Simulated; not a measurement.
# TaN: response to strain

TaN is deformed so: equal xx and yy strain of -3 %. What stress and forces result, by LAPW, PAW and all-electron datasets made for the crystal?

Computed with an electronic-structure code (DFT PBE, scalar-relativistic, unless a step's input says otherwise).

**1. The starting structure**

It takes space group P-62m (No. 189, hexagonal). The conventional cell has a = 5.196 Å, b = 5.196 Å, c = 2.911 Å, α = 90.00°, β = 90.00°, γ = 120.00°. Ta (site symmetry -6) has 6 N at 2.16 Å as nearest neighbours. Around Ta (site symmetry -62m) lie 3 N at 2.04 Å. N (site symmetry m2m) is surrounded by 5 Ta at 2.04 to 2.16 Å.

As a file:

```
Ta N
1.0
     5.19600    0.00000    0.00000
    -2.59800    4.49987    0.00000
     0.00000    0.00000    2.91100
Ta N
3 3
Direct
  0.33333 0.66667 0.50000
  0.66667 0.33333 0.50000
  0.00000 0.00000 0.00000
  0.39285 0.00000 0.00000
  0.60715 0.60715 0.00000
  0.00000 0.39285 0.00000
```

Atoms are numbered in the order of the input: Ta1, Ta2, Ta3, N4, N5, N6.

**2. After the deformation**

Space group P-62m before, P-62m after.

**3. LAPW, all electrons**

input.yaml reads:

```yaml
crystal:
  lattice:
    - [5.0401208409, 0.0, 0.0]
    - [-2.5200604204, 4.3648726863, 0.0]
    - [0.0, 0.0, 2.911]
  atoms:
    - { symbol: Ta, position: [0.3333333333, 0.6666666667, 0.5] }
    - { symbol: Ta, position: [0.6666666667, 0.3333333333, 0.5] }
    - { symbol: Ta, position: [0.0, 0.0, 0.0] }
    - { symbol: "N", position: [0.39285, 0.0, 0.0] }
    - { symbol: "N", position: [0.60715, 0.60715, 0.0] }
    - { symbol: "N", position: [0.0, 0.39285, 0.0] }
kpoints:
  mp_grid: { grid: [6, 6, 9] }
  band_path:
    path:
      - [0.0, 0.0, 0.0]
      - [0.5, 0.0, 0.0]
      - [0.3333333333, 0.3333333333, 0.0]
      - [0.0, 0.0, 0.0]
      - [0.0, 0.0, 0.5]
      - [0.5, 0.0, 0.5]
      - [0.3333333333, 0.3333333333, 0.5]
      - [0.0, 0.0, 0.5]
      - [0.5, 0.0, 0.5]
    npoints: 5
scf:
  occupations: { method: fermi_dirac, width: 0.01 }
hamiltonian:
  xc: pbe
  pseudopotentials: { kind: all_electron, lapw: { basis_error: 0.001 } }
output:
  forces: true
  stress: true
  eigenvalues: true
```

Command:

```
$ dft run input.yaml --threads 2 --pin off --max-ram 6144MiB --backend cpu --events-out ev --progress --plain --runs-dir out
```

The log of the run, cut to the lines that bear on the results:

```text
LAPW: plane waves up to 10.930 Å⁻¹, error target 1.0e-3 eV per atom; small_component_spin mean_spin; N in spheres of 0.823 Å, 7 of its electrons in bands, Dirac shells []; Ta in spheres of 1.157 Å, 45 of its electrons in bands, Dirac shells []
[...]
Pseudopotentials: kind: all_electron
Pseudopotential: Ta, LAPW, valence charge 45, Koelling and Harmon's equation, gaussian nucleus
Pseudopotential: N, LAPW, valence charge 7, Koelling and Harmon's equation, gaussian nucleus
Functional definition: PBE
[...]
Crystal: 6 atoms, lattice volume = 64.041 Å³
Basis set: ecut = 455.13775638396726 eV, 1409 PW (Γ), exchange–correlation at level 2
Bands: 94, of which v1, the nominal top of the filled ones, is band 78 counted from 1 (77 counted from 0)
Symmetry: 12 space group operations
Space group: P-62m (ITA 189), of the structure as read, at distance tolerance 4.0e-5 Å
k-points: 35 of 324 (time reversal used)
[...]
SCF iter   1: F=—  HF=-1278190.444556 eV  |F-HF|=—  |Δ(HF+E_count)|=         —  Δρ=1.53e-1  dr2=1.71e1  ethr=1.10e-2  ⟨swp⟩=2.0  Hψ=20068  notcnv=0
[...]
the basis was enlarged: its passes take 1.6 MiB over the memory plan, 2 of 2 planned eigensolver slots
[...]
SCF iter  11: F=-1278184.211310 eV  HF=-1278184.211310 eV  |F-HF|=2.10e-9  |Δ(HF+E_count)|=   7.68e-9  Δρ=5.49e-6  dr2=1.21e-8  ethr=8.87e-11  ⟨swp⟩=2.0  Hψ=9836  notcnv=0
[...]
NSCF: frozen V_eff on 41 k-points
SCF converged after 11 iterations
Free energy (F): -1278184.211310 eV
[...]
E sigma→0 (E₀):  -1278184.211267 eV
Entropy (-TS):   -0.000086 eV (-0.014 meV/atom)
Fermi energy:    26.276857 eV
[...]
--- Forces (eV/Å), atoms counted from 1 ---
  atom   1  Ta     0.00000000    -0.00000000     0.00000000
  atom   2  Ta    -0.00000000    -0.00000000     0.00000000
  atom   3  Ta    -0.00000000     0.00000000     0.00000000
  atom   4  N      0.55443911    -0.00000000     0.00000000
  atom   5  N     -0.27721956    -0.48015835     0.00000000
  atom   6  N     -0.27721956     0.48015835     0.00000000
[...]
--- Stress (GPa, compression-positive) ---
       32.890967      -0.000000       0.000000
       -0.000000      32.890967       0.000000
        0.000000       0.000000      17.192094
  P = ⅓ Tr σ = 27.6580 GPa (276.580 kbar)
--- Band table (eV; the first three rows and the last of 35) ---
[...]
```

It took 3.6 min on 2 threads of Arm Neoverse V1, shared host; peak memory 0.88 GiB.

This run gives: pressure 27.66 GPa; no gap; largest force 0.554 eV/Å.

**4. Frozen-core PAW**

input.yaml reads:

```yaml
crystal:
  lattice:
    - [5.0401208409, 0.0, 0.0]
    - [-2.5200604204, 4.3648726863, 0.0]
    - [0.0, 0.0, 2.911]
  atoms:
    - { symbol: Ta, position: [0.3333333333, 0.6666666667, 0.5] }
    - { symbol: Ta, position: [0.6666666667, 0.3333333333, 0.5] }
    - { symbol: Ta, position: [0.0, 0.0, 0.0] }
    - { symbol: "N", position: [0.39285, 0.0, 0.0] }
    - { symbol: "N", position: [0.60715, 0.60715, 0.0] }
    - { symbol: "N", position: [0.0, 0.39285, 0.0] }
kpoints:
  mp_grid: { grid: [6, 6, 9] }
scf:
  occupations: { method: fermi_dirac, width: 0.01 }
hamiltonian:
  xc: pbe
  pseudopotentials: { kind: paw }
output:
  forces: true
  stress: true
  eigenvalues: true
  efg: { contact_densities: true }
```

Command:

```
$ dft run input.yaml --threads 2 --pin off --max-ram 6144MiB --backend cpu --events-out ev --progress --plain --runs-dir out
```

The log of the run:

```text
Ta: output.efg is read without spin–orbit coupling, which moves field gradients at and beside such atoms by some per cent and up to a factor of two; PAW files take it under magnetization.noncollinear and magnetization.spin_orbit
Engine: dft
Pseudopotentials: kind: paw
Pseudopotential: Ta, paw, valence charge 13, recommended cutoff 420 eV (normal)
Pseudopotential: N, paw, valence charge 5, recommended cutoff 420 eV (normal)
Functional definition: PBE
  parameter kappa = 0.804
  parameter beta = 0.06672455060314922
  exchange = pbe_x(kappa = kappa, mu = beta*pi^2/3)
  correlation = pbe_c(beta = beta)
Crystal: 6 atoms, lattice volume = 64.041 Å³
Basis set: ecut = 420 eV, 1263 PW (Γ), exchange–correlation on 72×72×40 points (8 copies of the dense FFT grid, shifted against one another)
Bands: 33, of which v1, the nominal top of the filled ones, is band 27 counted from 1 (26 counted from 0)
Symmetry: 12 space group operations
Space group: P-62m (ITA 189), of the structure as read, at distance tolerance 4.0e-5 Å
k-points: 35 of 324 (time reversal used)
Non-local potential: Ta, projectors of the file, l = 0: 3, l = 1: 2, l = 2: 2, l = 3: 1
Non-local potential: N, projectors of the file, l = 0: 2, l = 1: 2, l = 2: 1
PAW form: soft (Blöchl's): semilocal exchange-correlation on the pseudo side does not see the compensation charge
PAW one-centre angular grid: Ta, 590 points (default); XC on 64 Gauss nodes
PAW one-centre angular grid: N, 110 points (default); XC on 64 Gauss nodes
Initial density: superposition of atomic densities (neutral atoms: chi_scale 0, normalization atom), corrected by the library's trained network
Initial wavefunctions: pseudopotential atomic-orbital guess
Functional: x = pbe(κ = 0.804, μ = 0.2195149727645171), c = pbe(β = 0.06672455060314922)
SCF iter   1: F=—  HF=-30955.290864 eV  |F-HF|=—  |Δ(HF+E_count)|=         —  Δρ=1.00e-2  dr2=4.71e-2  ethr=1.77e-3  ⟨swp⟩=6.3  Hψ=4867  notcnv=0
preconditioner: auto → Resta (q_TF=auto, 2.652 Å⁻¹)  ε∞=7.5  [insulator: Δε(μ)=0.180 eV  Ē_g=9.990 eV  σ=0.010 eV  W_gap=0.50  n_scr=26 (ndim 8)  ℏωp=25.4 eV  f_vac=0.000  D(μ)=0.31/eV (n_scr^D=0)  ε∞_Penn≈7.5]
SCF iter   2: F=—  HF=-30955.286250 eV  |F-HF|=—  |Δ(HF+E_count)|=   4.61e-3  Δρ=5.58e-3  dr2=1.43e-2  ethr=8.72e-5  ⟨swp⟩=2.0  Hψ=1588  notcnv=0  defer=49
SCF iter   3: F=—  HF=-30955.285170 eV  |F-HF|=—  |Δ(HF+E_count)|=   1.08e-3  Δρ=2.05e-3  dr2=2.43e-3  ethr=2.65e-5  ⟨swp⟩=2.0  Hψ=1767  notcnv=0  defer=19
automatic band count: iteration 3 solves 32 bands in place of 33: the levels show a gap, and the empty bands left out lie too high to hold charge; the band table lists the bands solved (type scf.n_extra_bands for more)
SCF iter   4: F=—  HF=-30955.284687 eV  |F-HF|=—  |Δ(HF+E_count)|=   4.83e-4  Δρ=3.83e-4  dr2=5.29e-5  ethr=4.51e-6  ⟨swp⟩=2.0  Hψ=1781  notcnv=0  defer=19
SCF iter   5: F=—  HF=-30955.284702 eV  |F-HF|=—  |Δ(HF+E_count)|=   1.56e-5  Δρ=7.19e-5  dr2=6.22e-6  ethr=9.80e-8  ⟨swp⟩=2.1  Hψ=1532  notcnv=0  defer=19
SCF iter   6: F=—  HF=-30955.284701 eV  |F-HF|=—  |Δ(HF+E_count)|=   7.50e-7  Δρ=2.19e-5  dr2=2.27e-7  ethr=1.15e-8  ⟨swp⟩=2.1  Hψ=1476  notcnv=0  defer=19
SCF iter   7: F=-30955.284701 eV  HF=-30955.284701 eV  |F-HF|=2.18e-11  |Δ(HF+E_count)|=   3.67e-8  Δρ=4.46e-6  dr2=8.52e-9  ethr=1.85e-10  ⟨swp⟩=7.2  Hψ=4221  notcnv=0
SCF 1 converged in 7 iterations: F = -30955.284701 eV  dr2 = 8.52e-9
SCF converged after 7 iterations
Free energy (F): -30955.284701 eV
Harris-Foulkes:  -30955.284701 eV  (|F-HF|=2.18e-11)
Internal energy: -30955.284615 eV  (E = F + TS)
E sigma→0 (E₀):  -30955.284658 eV
Entropy (-TS):   -0.000086 eV (-0.014 meV/atom)
Fermi energy:    21.019821 eV
--- Per-component energies (eV) ---
  E_band       = -149.677944
  E_kinetic    = 1513.294518
  E_local      = -1904.954509  (includes V_loc(G=0)·N_el)
  E_nonlocal   = 183.429790
  E_hartree    = 655.833205
  E_xc         = -843.343919
  E_vxc        = -851.711462  (∫ρ·V_xc dr)
  E_paw        = -25575.551452  (= ΣΔE_a)
  E_vpaw       = -401.403711  (= ΣTr[D̂ρ^β])
  E_aug_tail   = 0.000785  (compensation charges beyond the density's cutoff)
  E_ewald      = -4983.993032
  E_smearing   = -0.000086  (= −TS)
  E_closure    = 0.000000  (closes the sum)
  Σ components = -30955.284701   (vs F -30955.284701, Δ=0.00e0)
--- Forces (eV/Å), atoms counted from 1 ---
  atom   1  Ta     0.00000000     0.00000000     0.00000000
  atom   2  Ta    -0.00000000     0.00000000     0.00000000
  atom   3  Ta    -0.00000000     0.00000000     0.00000000
  atom   4  N      0.57480488    -0.00000000     0.00000000
  atom   5  N     -0.28740244    -0.49779563     0.00000000
  atom   6  N     -0.28740244     0.49779563     0.00000000
  max |Σ_I F_I| component: 1.11e-16 eV/Å
--- Stress (GPa, compression-positive) ---
       33.064986      -0.000000       0.000000
       -0.000000      33.064986       0.000000
        0.000000       0.000000      17.261263
  P = ⅓ Tr σ = 27.7971 GPa (277.971 kbar)
--- PAW observables at the nuclei: V_zz in 10²¹ V/m², potentials from the cell's mean, atoms counted from 1 ---
  atom   1  Ta V_zz =   -19.933682   η = 0.0000   by run symmetry: allowed
            electrostatic potential = -14501.359631 V   contact ρ = 8154448.920849 e/Å³
  atom   2  Ta V_zz =   -19.933682   η = 0.0000   by run symmetry: allowed
            electrostatic potential = -14501.359631 V   contact ρ = 8154448.920849 e/Å³
  atom   3  Ta V_zz =   +22.736842   η = 0.0000   by run symmetry: allowed
            electrostatic potential = -14501.965558 V   contact ρ = 8154508.175248 e/Å³
  atom   4  N  V_zz =    -1.617375   η = 0.6457   by run symmetry: allowed
            electrostatic potential = -530.469644 V   contact ρ = 1413.887461 e/Å³
  atom   5  N  V_zz =    -1.617375   η = 0.6457   by run symmetry: allowed
            electrostatic potential = -530.469644 V   contact ρ = 1413.887461 e/Å³
  atom   6  N  V_zz =    -1.617375   η = 0.6457   by run symmetry: allowed
            electrostatic potential = -530.469644 V   contact ρ = 1413.887461 e/Å³
--- Band table (eV; the first three rows and the last of 35) ---
  k-point 0: bands = ["-48.1375", "-48.0699", "-47.4961", "-15.0923", "-15.0923", "-14.6687", "-14.6687", "-14.5085", "-14.3536", "-14.2009", "-14.2009", "-13.5909", "2.2605", "5.3440", "5.3440", "11.3318", "14.3549", "14.3549", "14.3572", "14.7734", "14.7734", "15.9328", "15.9328", "16.5479", "17.4644", "19.3849", "20.1834", "20.1834", "21.4385", "21.4385", "23.0381", "23.0381"]
  k-point 1: bands = ["-48.1320", "-48.0647", "-47.4916", "-15.0730", "-15.0730", "-14.6464", "-14.6464", "-14.6221", "-14.4523", "-14.2036", "-14.2036", "-13.6745", "2.5114", "5.2501", "5.2501", "11.7528", "14.0025", "14.0025", "14.5255", "14.8760", "14.8760", "15.8495", "15.8495", "15.9067", "17.9833", "19.5527", "19.5527", "19.9209", "22.2593", "22.2593", "23.0975", "23.0975"]
  k-point 2: bands = ["-48.1180", "-48.0514", "-47.4800", "-15.0237", "-15.0237", "-14.9001", "-14.6954", "-14.5853", "-14.5853", "-14.2145", "-14.2145", "-13.8812", "3.1735", "5.0075", "5.0075", "12.8788", "13.4662", "13.4662", "14.0410", "14.7304", "14.7304", "15.6450", "15.7107", "15.7107", "19.0225", "19.0225", "19.2559", "21.2086", "22.7495", "22.7495", "23.2839", "23.2839"]
  k-point 34: bands = ["-48.0590", "-48.0590", "-47.4581", "-15.2895", "-15.2895", "-15.0219", "-14.6805", "-14.6805", "-14.3546", "-14.2525", "-14.2525", "-14.2150", "4.1417", "4.9370", "4.9370", "12.6072", "12.6072", "13.4763", "13.4763", "13.5267", "14.3274", "14.4483", "16.9033", "16.9033", "18.4863", "18.4863", "19.2000", "23.5342", "23.5342", "24.0190", "24.2418", "24.2418"]
```

Wall time 5.2 s (2 threads of Arm Neoverse V1, shared host); peak memory 0.37 GiB.

This run gives: pressure 27.80 GPa; no gap; largest force 0.575 eV/Å; Vzz Ta1 -19.93 (η = 0.00), Ta3 22.74 (η = 0.00), N4 -1.62 (η = 0.65) (10²¹ V/m²).

(Continued in part 2 of 2.)
